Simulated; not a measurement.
# TiO2: Sn on a Ti site, part 4 of 4

What does Sn on a Ti site do to the electrons of TiO2 (C2/m host)? The defect is relaxed in a supercell and its densities are compared with the perfect crystal's.

DFT PBE, scalar-relativistic, plane waves, PAW.

## Step 6: Charge state +1 at the neutral geometry

A uniform background compensates the charge; no finite-size correction is applied.

input.yaml reads:

```yaml
crystal:
  lattice:
    - [0.0, -7.533873, 0.0]
    - [-4.225251, -1.883468, -6.328967]
    - [8.081903, -1.883468, -6.328967]
  atoms:
    - { symbol: Sn, position: [0.1764205724, 0.8426541966, 0.4517707625], spin: 0.2 }
    - { symbol: Ti, position: [0.6810666558, 0.8305050237, 0.4460529778] }
    - { symbol: Ti, position: [0.4312388598, 0.3349864452, 0.9459209996] }
    - { symbol: Ti, position: [0.9282477154, 0.3378270062, 0.9464258225] }
    - { symbol: Ti, position: [0.1776350031, 0.5395166145, 0.7499157267] }
    - { symbol: Ti, position: [0.4309699188, 0.0469495419, 0.2419364397] }
    - { symbol: Ti, position: [0.6767114844, 0.5466318947, 0.7467784477] }
    - { symbol: Ti, position: [0.9240875008, 0.0461186557, 0.2425346485] }
    - { symbol: Ti, position: [0.0709876535, 0.6617705717, 0.056349044] }
    - { symbol: Ti, position: [0.571084648, 0.6624022157, 0.0543640684] }
    - { symbol: Ti, position: [0.3233276901, 0.1668944133, 0.5529837694] }
    - { symbol: Ti, position: [0.8171655385, 0.1678058942, 0.5544450523] }
    - { symbol: Ti, position: [0.0729569839, 0.9537778389, 0.7596985068] }
    - { symbol: Ti, position: [0.3230747198, 0.4558185517, 0.2559986649] }
    - { symbol: Ti, position: [0.5732619036, 0.9555645186, 0.7549181106] }
    - { symbol: Ti, position: [0.8238197057, 0.4528810247, 0.2531783425] }
    - { symbol: O, position: [0.0930111475, 0.7577931847, 0.8773472474] }
    - { symbol: O, position: [0.345909421, 0.2522372048, 0.3728531869] }
    - { symbol: O, position: [0.5924563259, 0.7569327411, 0.8725346775] }
    - { symbol: O, position: [0.841087614, 0.2576128557, 0.3736249805] }
    - { symbol: O, position: [0.1776144336, 0.0106636214, 0.2801195554], spin: 0.2 }
    - { symbol: O, position: [0.6775432892, 0.0079950548, 0.2825690929] }
    - { symbol: O, position: [0.4287788528, 0.5060806441, 0.7844526133] }
    - { symbol: O, position: [0.9255804713, 0.508369283, 0.7866972826] }
    - { symbol: O, position: [-0.0002552748, 0.8627961203, 0.1330305362] }
    - { symbol: O, position: [0.5036560595, 0.8624835414, 0.1312171549] }
    - { symbol: O, position: [0.2469763692, 0.3664535874, 0.6313628391] }
    - { symbol: O, position: [0.755270895, 0.3676055816, 0.6310815832] }
    - { symbol: O, position: [0.1544130167, 0.7407892072, 0.6378191557], spin: 0.2 }
    - { symbol: O, position: [0.4107047016, 0.240424103, 0.1237964716] }
    - { symbol: O, position: [0.6587321089, 0.7435338736, 0.6263685876] }
    - { symbol: O, position: [0.9066935039, 0.2425423664, 0.1255495064] }
    - { symbol: O, position: [0.0887230424, 0.0865536846, 0.5604684582] }
    - { symbol: O, position: [0.3369582593, 0.5905322162, 0.0634125508] }
    - { symbol: O, position: [0.584579495, 0.097645565, 0.5662990977] }
    - { symbol: O, position: [0.8380970478, 0.5892962064, 0.0607804953] }
    - { symbol: O, position: [0.2534694894, 0.6167254535, 0.3697686785], spin: 0.2 }
    - { symbol: O, position: [0.750766403, 0.6322957842, 0.3684990938] }
    - { symbol: O, position: [0.4996820498, 0.1344442994, 0.8688399078] }
    - { symbol: O, position: [0.9983564524, 0.1363078029, 0.8702452979] }
    - { symbol: O, position: [0.1648527966, 0.4077466454, 0.9363994521] }
    - { symbol: O, position: [0.4218597648, 0.9119739373, 0.4369763826], spin: 0.2 }
    - { symbol: O, position: [0.6634592774, 0.4089994954, 0.9365716228] }
    - { symbol: O, position: [0.903838425, 0.9144556743, 0.4360146892], spin: 0.2 }
    - { symbol: O, position: [0.0731906383, 0.4875015113, 0.2124733451] }
    - { symbol: O, position: [0.5776168545, 0.4896119817, 0.2119726674] }
    - { symbol: O, position: [0.3228634495, 0.9928268388, 0.7150024041] }
    - { symbol: O, position: [0.8240685242, 0.9938121811, 0.7151092371] }
magnetization:
  spin_polarized: true
total_charge: 1
basis:
  ecutwfc: 420
  fft_grid_basis: typed
kpoints:
  mp_grid: { grid: [2, 2, 1] }
hamiltonian:
  xc: pbe
  pseudopotentials: { kind: paw }
scf:
  occupations: { method: gaussian, width: 0.05 }
output:
  forces: true
  stress: false
  eigenvalues: true
  bader: true
  write_density: true
  volumetric_format: npy
  populations: true
```

Command:

```sh
dft run input.yaml --threads 4 --pin off --max-ram 10240MiB --backend cpu --events-out ev --progress --plain --runs-dir out
```

Standard output:

```text
Warning: RAYON_NUM_THREADS=4 ignored (pool sized by the plan → 4); use --threads N
Engine: dft, aarch64-unknown-linux-gnu
Pseudopotentials: kind: paw
Pseudopotential: Sn, paw, valence charge 14, recommended cutoff 420 eV (normal), Sn.paw
Pseudopotential: Ti, paw, valence charge 12, recommended cutoff 420 eV (normal), Ti.paw
Pseudopotential: O, paw, valence charge 6, recommended cutoff 420 eV (normal), O.paw
Functional definition: PBE
  parameter kappa = 0.804
  parameter beta = 0.06672455060314922
  exchange = pbe_x(kappa = kappa, mu = beta*pi^2/3)
  correlation = pbe_c(beta = beta)
Crystal: 48 atoms, lattice volume = 586.825 Å³
Basis set: ecut = 420 eV, 11453 PW (Γ), exchange–correlation on 108×108×144 points (8 copies of the dense FFT grid, shifted against one another)
Bands: 242, of which v1, the nominal top of the filled ones, is band 193 counted from 1 (192 counted from 0)
Symmetry: 1 space group operations
Space group: P1 (ITA 1), of the structure as read, at distance tolerance 8.4e-5 Å
Magnetic group: BNS 1.1 (UNI 1), of the structure as read, at distance tolerance 8.4e-5 Å
k-points: 4
Non-local potential: Sn, projectors of the file, l = 0: 2, l = 1: 2, l = 2: 2, l = 3: 2
Non-local potential: Ti, projectors of the file, l = 0: 3, l = 1: 2, l = 2: 3, l = 3: 1
Non-local potential: O, projectors of the file, l = 0: 2, l = 1: 2, l = 2: 1
PAW form: soft (Blöchl's): semilocal exchange-correlation on the pseudo side does not see the compensation charge
PAW one-centre angular grid: Sn, 590 points (default); XC on 64 Gauss nodes
PAW one-centre angular grid: Ti, 590 points (default); XC on 64 Gauss nodes
PAW one-centre angular grid: O, 110 points (default); XC on 64 Gauss nodes
Initial density: superposition of atomic densities (chi_scale 0.1, normalization cell, long waves kept (reshape's long-wave potential 0.10 eV rms))
Starting moments: Σ|m| = 1.2 μB on 6 of 48 sites
Initial wavefunctions: pseudopotential atomic-orbital guess
Functional: x = pbe(κ = 0.804, μ = 0.2195149727645171), c = pbe(β = 0.06672455060314922)
SCF iter   1: F=—  HF=-61745.710926 eV  |F-HF|=—  |Δ(HF+E_count)|=         —  Δρ=3.48e-2 (↑3.41e-2 ↓3.48e-2)  dr2=4.41e1  dr2_m=1.20e-1  M=1.000 μB ∫|m|=1.177 μB  β_m=0.30  ethr=3.10e-3  ⟨swp⟩=5.0  Hψ=7277  notcnv=0  defer=7
Mixer restart at iter 1: flushing history
preconditioner: auto → Kerker (q_TF=auto, 2.543 Å⁻¹)  [metal: Δε(μ)=0.026 eV  Ē_g=10.115 eV  σ=0.050 eV  W_gap=0.28  n_scr=158 (ndim 8)  ℏωp=25.0 eV  f_vac=0.045  D(μ)=12.00/eV (n_scr^D=68)]
spin=Collinear: Kerker preconditioning applied to the charge; magnetization (m = ρ↑ − ρ↓) channel mixes plain (no charge-response kernel on spin).
SCF iter   2: F=—  HF=-61741.843123 eV  |F-HF|=—  |Δ(HF+E_count)|=    3.87e0  Δρ=2.37e-2 (↑2.25e-2 ↓2.37e-2)  dr2=2.13e1  dr2_m=1.28e-1  M=1.000 μB ∫|m|=1.162 μB  β_m=0.52  ethr=3.10e-3  ⟨swp⟩=3.0  Hψ=3386  notcnv=0  defer=326
[... 24 lines left out ...]
SCF iter  27: F=—  HF=-61746.259476 eV  |F-HF|=—  |Δ(HF+E_count)|=   1.27e-9  Δρ=1.21e-6 (↑5.52e-7 ↓1.21e-6)  dr2=2.08e-8  dr2_m=1.22e-9  M=0.973 μB ∫|m|=1.235 μB  β_m=0.71  ethr=1.07e-11  ⟨swp⟩=3.0  Hψ=4054  notcnv=0
SCF iter  28: F=—  HF=-61746.259476 eV  |F-HF|=—  |Δ(HF+E_count)|=   1.06e-9  Δρ=6.61e-7 (↑3.02e-7 ↓6.61e-7)  dr2=8.24e-9  dr2_m=4.00e-10  M=0.973 μB ∫|m|=1.235 μB  β_m=0.72  ethr=5.39e-12  ⟨swp⟩=2.0  Hψ=3510  notcnv=0
SCF iter  29: F=-61746.259476 eV  HF=-61746.259476 eV  |F-HF|=1.82e-9  |Δ(HF+E_count)|=  5.82e-11  Δρ=4.13e-7 (↑2.19e-7 ↓4.13e-7)  dr2=3.67e-9  dr2_m=1.67e-10  M=0.973 μB ∫|m|=1.235 μB  ethr=2.14e-12  ⟨swp⟩=2.0  Hψ=3468  notcnv=0
SCF 1 converged in 29 iterations: F = -61746.259476 eV  dr2 = 3.67e-9
SCF converged after 29 iterations
Magnetization: 0.9728 μB (192.9864 up, 192.0136 down)
Absolute magnetization: 1.2344 μB (∫|ρ↑−ρ↓|, with the PAW one-centre terms)
Spin contamination: 0.0033 ħ² per cell (⟨S²⟩ above its minimum at these occupations)
Per-site moments (μB) at R_I (Å): [(-2.782773464818132e-5, 0.8128803088489169), (-0.003100207649326908, 0.7251656894932835), (-0.0035190161701188875, 0.7306826607454556), (-0.003508998172881947, 0.7314884586322624), (-0.00416791030141395, 0.7609994445873564), (-0.005524810902462618, 0.7570697275789692), (-0.004139644616851184, 0.7709262577456573), (-0.005867590657065294, 0.7611904004304608), (-0.004962408507182957, 0.7311939197542215), (-0.005061335579529687, 0.7289088620966421), (-0.0030921658178320703, 0.7310641004176964), (-0.0033912610170993562, 0.7279719356621721), (-0.006064210384688251, 0.7617677544790619), (-0.010505877708578932, 0.7238838940694702), (-0.0063922321836734335, 0.7674378533760616), (-0.007404428619699017, 0.7671773409025094), (0.009460826222520138, 0.7617677544790619), (0.01797707799495243, 0.7780737668755856), (0.009035605528951749, 0.7680122234630046), (0.013403016909755722, 0.7671773409025094), (0.04449974095943339, 0.8086678481914764), (0.042298086232540826, 0.7904212815202255), (0.0316557442690378, 0.7973137159609779), (0.024802548791491456, 0.7989103945448227), (0.04307453076448569, 0.7311939197542215), (0.04140523341620788, 0.7289088620966421), (0.024477249499970648, 0.7310641004176964), (0.02759353306777328, 0.7279719356621721), (0.016115856776128586, 0.7609994445873564), (0.006662871519941624, 0.7570697275789692), (0.010904596797109463, 0.7709262577456573), (0.013358733600559065, 0.7611904004304608), (0.007553472213551371, 0.8250487346296481), (0.020210781808114992, 0.8081811526184198), (0.01625132780195753, 0.7994243343113687), (0.022392171144807977, 0.8090779552034545), (0.07433088127392223, 0.7238838940694702), (0.026368226769529983, 0.7251656894932835), (0.04186277838467477, 0.7306826607454556), (0.03861552644838389, 0.7314884586322624), (0.021356598434214443, 0.8116683257029566), (0.014915826380168331, 0.7917319352162567), (0.020699891508391847, 0.8062300718429736), (0.011201963176995726, 0.7947727061429737), (0.06308272208391787, 0.7949638862379166), (0.07205620170019822, 0.7946386710783839), (0.051567157906381306, 0.8023148819461434), (0.0535817719925737, 0.8033685188494845)]
Free energy (F): -61746.259476 eV
Harris-Foulkes:  -61746.259476 eV  (|F-HF|=1.82e-9)
Internal energy: -61746.235678 eV  (E = F + TS)
E sigma→0 (E₀):  -61746.247577 eV
Entropy (-TS):   -0.023798 eV (-0.496 meV/atom)
Fermi energy:    6.239685 eV
--- Per-component energies (eV) ---
  E_band       = -3838.024726
  E_kinetic    = 9862.769528
  E_local      = -31703.793893  (includes V_loc(G=0)·N_el)
  E_nonlocal   = 1543.915966
  E_hartree    = 12706.141738
  E_xc         = -4205.784974
  E_vxc        = -4938.611517  (∫ρ·V_xc dr)
  E_paw        = -24879.280322  (= ΣΔE_a)
  E_vpaw       = -4014.667966  (= ΣTr[D̂ρ^β])
  E_aug_tail   = 0.080255  (compensation charges beyond the density's cutoff)
  E_ewald      = -25070.283977
  E_smearing   = -0.023798  (= −TS)
  E_closure    = -0.000000  (closes the sum)
  E_deformation_potential = 16.161545  (in the stress; not in F)
  Σ components = -61746.259476   (vs F -61746.259476, Δ=0.00e0)
--- Forces (eV/Å), atoms counted from 1 ---
  atom   1  Sn     0.10465892     0.01344351    -0.25763991
  atom   2  Ti     0.13656085    -0.01020930    -0.12612700
  atom   3  Ti     0.02225910     0.01213541    -0.12428143
  atom   4  Ti    -0.01998619     0.00325603    -0.09966720
  atom   5  Ti    -0.05477454     0.02852004     0.01887169
  atom   6  Ti    -0.09834245    -0.02261980    -0.09500703
  atom   7  Ti    -0.11213040    -0.03382724    -0.00064702
  atom   8  Ti    -0.05534468     0.01109268    -0.10716246
  atom   9  Ti    -0.29334140    -0.02411574     0.15791689
  atom  10  Ti    -0.31577858    -0.00205916     0.14921587
  atom  11  Ti    -0.03826997     0.02337536    -0.00072087
  atom  12  Ti    -0.09267324    -0.03494429     0.03450148
  atom  13  Ti     0.08263132    -0.00293624     0.05577118
  atom  14  Ti     0.08294362     0.02969483     0.41928197
  atom  15  Ti     0.09941361     0.01711101     0.08913369
  atom  16  Ti     0.24273018    -0.04355597    -0.05587137
  atom  17  O      0.08101716    -0.00368288     0.00354617
  atom  18  O     -0.10516863     0.00229549     0.06263846
  atom  19  O      0.07136875     0.00094418     0.01303279
  atom  20  O     -0.08876439    -0.00507987     0.07341504
  atom  21  O     -0.03568009    -0.00276473     0.06806321
  atom  22  O     -0.03264546     0.02000130     0.04860012
  atom  23  O      0.03806644     0.00452778     0.01172293
  atom  24  O      0.03235981    -0.00096470     0.00694124
  atom  25  O      0.04625889     0.00333980    -0.11422512
  atom  26  O      0.04887029     0.01311618    -0.08940867
  atom  27  O      0.01256752    -0.00952465    -0.05279039
  atom  28  O      0.03593413     0.01824749    -0.07308443
  atom  29  O     -0.04366768    -0.00111859    -0.07745311
  atom  30  O      0.01946153    -0.00681679    -0.08615594
  atom  31  O     -0.02610241     0.00828664    -0.07155187
  atom  32  O     -0.00175420     0.01817254    -0.08892992
  atom  33  O      0.00558555    -0.00203899    -0.00183002
  atom  34  O      0.02918083     0.00228214    -0.08887125
  atom  35  O     -0.00797513     0.01773016    -0.02764353
  atom  36  O      0.00767704     0.02464560    -0.06238906
  atom  37  O     -0.01305944    -0.01334736     0.04854749
  atom  38  O     -0.03637297     0.01108229     0.24152167
  atom  39  O     -0.02622642    -0.01123860     0.15806407
  atom  40  O     -0.02345123    -0.01295643     0.15875106
  atom  41  O      0.07136830    -0.00438075     0.03285528
  atom  42  O     -0.02973400    -0.02155984     0.03448773
  atom  43  O      0.06577936    -0.00781701     0.02179538
  atom  44  O     -0.02541655    -0.00220283     0.03500273
  atom  45  O      0.08308682    -0.11102561    -0.07670010
  atom  46  O      0.08235667     0.11837280    -0.07855273
  atom  47  O      0.03162867    -0.00687476    -0.04516059
  atom  48  O      0.04290663    -0.00401168    -0.04181156
  max |Σ_I F_I| component: 1.20e-5 eV/Å
--- Band table (eV; the first three rows and the last of 8) ---
[... 4 lines left out ...]
--- Löwdin populations: 48 sites ---
  site symbol       q [e]    m [muB]
     0     Sn     12.2659    -0.0039
     1     Ti     10.6354    -0.0065
     2     Ti     10.6401    -0.0073
     3     Ti     10.6403    -0.0073
     4     Ti     10.6235    -0.0084
     5     Ti     10.6152    -0.0113
     6     Ti     10.6201    -0.0083
     7     Ti     10.6153    -0.0117
     8     Ti     10.6438    -0.0103
     9     Ti     10.6406    -0.0106
    10     Ti     10.6262    -0.0066
    11     Ti     10.6294    -0.0073
    12     Ti     10.6113    -0.0122
    13     Ti     10.6434    -0.0225
    14     Ti     10.6211    -0.0127
    15     Ti     10.6283    -0.0147
    16      O      6.6211     0.0112
    17      O      6.6312     0.0214
    18      O      6.6323     0.0107
    19      O      6.6276     0.0159
    20      O      6.6820     0.0527
    21      O      6.6210     0.0506
    22      O      6.6339     0.0378
    23      O      6.6285     0.0295
    24      O      6.5135     0.0556
    25      O      6.5171     0.0536
    26      O      6.5172     0.0313
    27      O      6.5164     0.0357
    28      O      6.6814     0.0195
    29      O      6.6195     0.0076
    30      O      6.6323     0.0128
    31      O      6.6190     0.0158
    32      O      6.7185     0.0086
    33      O      6.6930     0.0236
    34      O      6.6758     0.0193
    35      O      6.6927     0.0259
    36      O      6.5953     0.0968
    37      O      6.5222     0.0342
    38      O      6.5117     0.0538
    39      O      6.5163     0.0496
    40      O      6.6880     0.0245
    41      O      6.7439     0.0173
    42      O      6.6858     0.0238
    43      O      6.7443     0.0128
    44      O      6.6255     0.0760
    45      O      6.6214     0.0869
    46      O      6.6352     0.0615
    47      O      6.6346     0.0639
  spilling = 0.003382 (of n_electrons = 385.000000)
--- Bader charges: 48 sites ---
  site symbol  charge [e]  shift [e]    m [muB]
     0     Sn      2.5123     0.0164    -0.0009
     1     Ti      2.2580     0.0064    -0.0044
     2     Ti      2.2624     0.0057    -0.0049
     3     Ti      2.2642     0.0056    -0.0049
     4     Ti      2.2788     0.0049    -0.0058
     5     Ti      2.2779     0.0049    -0.0079
     6     Ti      2.2809     0.0044    -0.0057
     7     Ti      2.2756     0.0049    -0.0083
     8     Ti      2.2612     0.0057    -0.0071
     9     Ti      2.2604     0.0057    -0.0072
    10     Ti      2.2624     0.0056    -0.0044
    11     Ti      2.2601     0.0057    -0.0049
    12     Ti      2.2767     0.0047    -0.0086
    13     Ti      2.2597     0.0059    -0.0159
    14     Ti      2.2774     0.0044    -0.0089
    15     Ti      2.2749     0.0046    -0.0102
    16      O     -1.1157     0.0026     0.0106
    17      O     -1.1264     0.0023     0.0204
    18      O     -1.1277     0.0022     0.0102
    19      O     -1.1221     0.0024     0.0153
    20      O     -1.1371     0.0035     0.0506
    21      O     -1.1029     0.0020     0.0484
    22      O     -1.1171     0.0019     0.0359
    23      O     -1.1143     0.0020     0.0280
    24      O     -0.9978     0.0047     0.0525
    25      O     -0.9990     0.0046     0.0507
    26      O     -1.0035     0.0047     0.0297
    27      O     -0.9998     0.0046     0.0337
    28      O     -1.1548     0.0052     0.0187
    29      O     -1.1192     0.0029     0.0074
    30      O     -1.1301     0.0023     0.0124
    31      O     -1.1210     0.0026     0.0151
    32      O     -1.2112     0.0015     0.0079
    33      O     -1.1897     0.0013     0.0219
    34      O     -1.1766     0.0016     0.0178
    35      O     -1.1884     0.0012     0.0244
    36      O     -1.0413     0.0073     0.0922
    37      O     -1.0083     0.0049     0.0322
    38      O     -0.9949     0.0047     0.0510
    39      O     -0.9995     0.0046     0.0471
    40      O     -1.1892     0.0013     0.0232
    41      O     -1.2195     0.0039     0.0163
    42      O     -1.1853     0.0013     0.0225
    43      O     -1.2207     0.0039     0.0121
    44      O     -1.1075     0.0019     0.0721
    45      O     -1.1025     0.0019     0.0825
    46      O     -1.1105     0.0017     0.0589
    47      O     -1.1096     0.0017     0.0612
  estimated error of the sums over rays = 5.3e-4 e
```

Wall time 6.3 min (4 threads of Arm Neoverse N1, shared host); peak memory 3 GiB.

Spin density, up less down.

Spin density, up less down in a lattice plane of the grid's cell (edges 7.84 and 10.44 Å, at 0.165 of the third edge), which holds Sn and Ti and O.

Ten even steps from ' ' (-5.29 × 10⁻³ e/Å³) to '@' (89.22 × 10⁻³ e/Å³):
```
            ..--++..                
            ..--..                  
                          ..        
                                    
                                    
                                    
            ..::          ::::      
            ....            ..      
                                    
                                    
                      ..            
                    ..==::          
....                ..----          
++@@..                            ::
%%                                --
..            ....                  
                ..                  
                                    
                                    
                ..                  
```
Columns run along the first of these edges and rows up along the second, over one cell in 18 and 20 even steps from the bottom left corner. Atoms in the plane (fractional): Sn at (0.84, 0.45), Ti at (0.54, 0.75), O at (0.01, 0.28), O at (0.74, 0.64), O at (0.41, 0.94).

How large is the moment, and where does it sit?

The supercell carries 1.0 μB.
The unpaired spin is spread through the supercell, as for a shallow or band-like state: about 20 % lies on the atoms within 3.2 Å of the site, which are 20 % of all atoms.

Change of density from the neutral defect, for each electron.

Change of density from the neutral defect, for each electron in a lattice plane of the grid's cell (edges 7.84 and 10.44 Å, at 0.165 of the third edge), which holds Sn and Ti and O.

Ten even steps from '0' (-41.85 × 10⁻³ e/Å³) to '9' (15.60 × 10⁻³ e/Å³):
```
777776663677777777
777777657677766677
777777666777666677
677777777667766766
667777776666777766
667777667667777766
777776656777776777
777776666777677677
677777667777777777
777777777777767667
777777777766667767
667777777653567776
656777777654566667
806777776766667766
196777777667777764
667777666767777776
777777666677777777
777777766677776677
777777777776666677
777777766676777777
```
Columns run along the first of these edges and rows up along the second, over one cell in 18 and 20 even steps from the bottom left corner. Atoms in the plane (fractional): Sn at (0.84, 0.45), Ti at (0.54, 0.75), O at (0.01, 0.28), O at (0.74, 0.64), O at (0.41, 0.94).

Where does the charge come from or go?

- The hole is spread through the supercell, as for a shallow or band-like state: about 20 % lies on the atoms within 3.2 Å of the site, which are 20 % of all atoms.
- The moment goes from 0.0 to 1.0 μB.

## Step 7: What came out

This closing draws on all 4 parts.

| quantity | value |
| --- | --- |
| gap of the perfect supercell on its mesh | 2.76 eV |
| neutral defect | moment 0.00 μB, largest force 0.02 eV/Å |
| charge +1 | moment 0.97 μB, largest force 0.43 eV/Å |

The state is spread through the supercell, as for a shallow or band-like state: about 15 % lies on the atoms within 3.2 Å of the site, which are 20 % of all atoms. The supercell carries 1.0 μB. The unpaired spin is spread through the supercell, as for a shallow or band-like state: about 20 % lies on the atoms within 3.2 Å of the site, which are 20 % of all atoms. The hole is spread through the supercell, as for a shallow or band-like state: about 20 % lies on the atoms within 3.2 Å of the site, which are 20 % of all atoms. The moment goes from 0.0 to 1.0 μB. The supercell is small: defect states overlap with their copies. A semilocal functional narrows the host's gap and tends to spread defect states.

Spin-orbit coupling is left out, though the cell holds Sn; it can move the gap.
